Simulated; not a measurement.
**Diffusion barrier of Sn in Ag (Silver)**

How high is the barrier in Ag (Silver) when Sn trades places with a neighbouring Ag vacancy? Supercell of 27 sites; relaxed ends, then a climbing-image band.

Method: DFT PBE, scalar-relativistic, plane waves, PAW.

1 further run of the same task is left out (set aside as unsound or not needed).

## 1. The system as given

It takes space group Fm-3m (No. 225, cubic). Conventional cell: a = 4.147 Å, b = 4.147 Å, c = 4.147 Å, α = 90.00°, β = 90.00°, γ = 90.00°. Ag (site symmetry m-3m) has 12 Ag at 2.93 Å as nearest neighbours.

As a file:

```
CELL_PARAMETERS angstrom
0.00000 2.07359 2.07359
2.07359 0.00000 2.07359
2.07359 2.07359 0.00000
ATOMIC_POSITIONS crystal
Ag 0.00000 0.00000 0.00000
```

It is the result of an earlier relaxation at this level (volume 17.83 Å³/atom; gap on the mesh: none (metal)).

## 2. Relaxing the first end

The supercell's rows are 0 0 -3; 0 3 -3; 3 0 -3 in vectors of the relaxed cell. Atom 1 is the Sn that will move.

The input, input.yaml:

```yaml
crystal:
  lattice:
    - [-6.2207678706, -6.2207678706, 0.0]
    - [0.0, -6.2207678706, 6.2207678706]
    - [-6.2207678706, 0.0, 6.2207678706]
  atoms:
    - { symbol: Sn, position: [0.6666666667, 0.0, 0.0] }
    - { symbol: Ag, position: [0.0, 0.0, 0.0] }
    - { symbol: Ag, position: [0.6666666667, 0.3333333333, 0.0] }
    - { symbol: Ag, position: [0.3333333333, 0.3333333333, 0.0] }
    - { symbol: Ag, position: [0.0, 0.3333333333, 0.0] }
    - { symbol: Ag, position: [0.6666666667, 0.6666666667, 0.0] }
    - { symbol: Ag, position: [0.3333333333, 0.6666666667, 0.0] }
    - { symbol: Ag, position: [0.0, 0.6666666667, 0.0] }
    - { symbol: Ag, position: [0.6666666667, 0.0, 0.3333333333] }
    - { symbol: Ag, position: [0.3333333333, 0.0, 0.3333333333] }
    - { symbol: Ag, position: [0.0, 0.0, 0.3333333333] }
    - { symbol: Ag, position: [0.6666666667, 0.3333333333, 0.3333333333] }
    - { symbol: Ag, position: [0.3333333333, 0.3333333333, 0.3333333333] }
    - { symbol: Ag, position: [0.0, 0.3333333333, 0.3333333333] }
    - { symbol: Ag, position: [0.6666666667, 0.6666666667, 0.3333333333] }
    - { symbol: Ag, position: [0.3333333333, 0.6666666667, 0.3333333333] }
    - { symbol: Ag, position: [1.0, 0.6666666667, 0.3333333333] }
    - { symbol: Ag, position: [0.6666666667, 0.0, 0.6666666667] }
    - { symbol: Ag, position: [0.3333333333, 0.0, 0.6666666667] }
    - { symbol: Ag, position: [0.0, 0.0, 0.6666666667] }
    - { symbol: Ag, position: [0.6666666667, 0.3333333333, 0.6666666667] }
    - { symbol: Ag, position: [0.3333333333, 0.3333333333, 0.6666666667] }
    - { symbol: Ag, position: [1.0, 0.3333333333, 0.6666666667] }
    - { symbol: Ag, position: [0.6666666667, 0.6666666667, 0.6666666667] }
    - { symbol: Ag, position: [0.3333333333, 0.6666666667, 0.6666666667] }
    - { symbol: Ag, position: [0.0, 0.6666666667, 0.6666666667] }
basis:
  ecutwfc: 420
  xc_grid: 2
kpoints:
  mp_grid: { grid: [3, 3, 3], shift: [0.0, 0.0, 0.0] }
hamiltonian:
  xc: pbe
scf:
  occupations: { method: gaussian, width: 0.1 }
output:
  forces: true
  stress: false
  eigenvalues: true
  write_density: true
  write_potential: true
  elf: true
  volumetric_format: npy
relax:
  adjacent_minimum: "off"
  f_tol: 0.02
  max_steps: 60
```

Started as:

```console
$ dft run input.yaml --threads 4 --pin off --max-ram 10240MiB --backend cpu --events-out ev --progress --plain --runs-dir out
```

The log of the run, shortened:

```text
Warning: RAYON_NUM_THREADS=4 ignored (pool sized by the plan → 4); use --threads N
[...]
Pseudopotentials: kind: paw
Pseudopotential: Sn, paw, valence charge 14, recommended cutoff 420 eV (normal), Sn.paw
Pseudopotential: Ag, paw, valence charge 19, recommended cutoff 420 eV (normal), Ag.paw
Functional definition: PBE
[...]
Crystal: 26 atoms, lattice volume = 481.462 Å³
Basis set: ecut = 420 eV, 9409 PW (Γ), exchange–correlation on 120×120×120 points (8 copies of the dense FFT grid, shifted against one another)
Bands: 294, of which v1, the nominal top of the filled ones, is band 245 counted from 1 (244 counted from 0)
Symmetry: 4 space group operations
Space group: Imm2 (ITA 44), of the structure as read, at distance tolerance 7.8e-5 Å
[...]
SCF converged after 4 iterations
Free energy (F): -195787.392793 eV
[...]
E sigma→0 (E₀):  -195787.377179 eV
Entropy (-TS):   -0.031229 eV (-1.201 meV/atom)
Fermi energy:    15.785986 eV
[...]
--- Forces (eV/Å), atoms counted from 1 ---
  atom   1  Sn     0.01479682     0.01479682     0.00000000
  atom   2  Ag     0.00941457     0.00941457     0.00000000
  atom   3  Ag    -0.00713993     0.00711223    -0.01329398
  atom   4  Ag    -0.00461836    -0.00290518     0.00110516
  atom   5  Ag     0.00014974     0.00186971    -0.00500876
  atom   6  Ag    -0.00290518    -0.00461836    -0.00110516
  atom   7  Ag     0.00186971     0.00014974     0.00500876
  atom   8  Ag     0.00711223    -0.00713993     0.01329398
[...]
--- Band table (eV; the first three rows and the last of 8) ---
[...]
```

(Continued in part 2 of 3.)

Wall times with 26 atoms in the input, where recorded: PBE relaxation (2 runs), 2.5 to 2.6 min each; PBE path search, 20 min. They ran on 4 threads of Intel Xeon Platinum 8488C (Sapphire Rapids). This isn't a like-for-like benchmark. The hosts were shared with other jobs. The program was a development build.
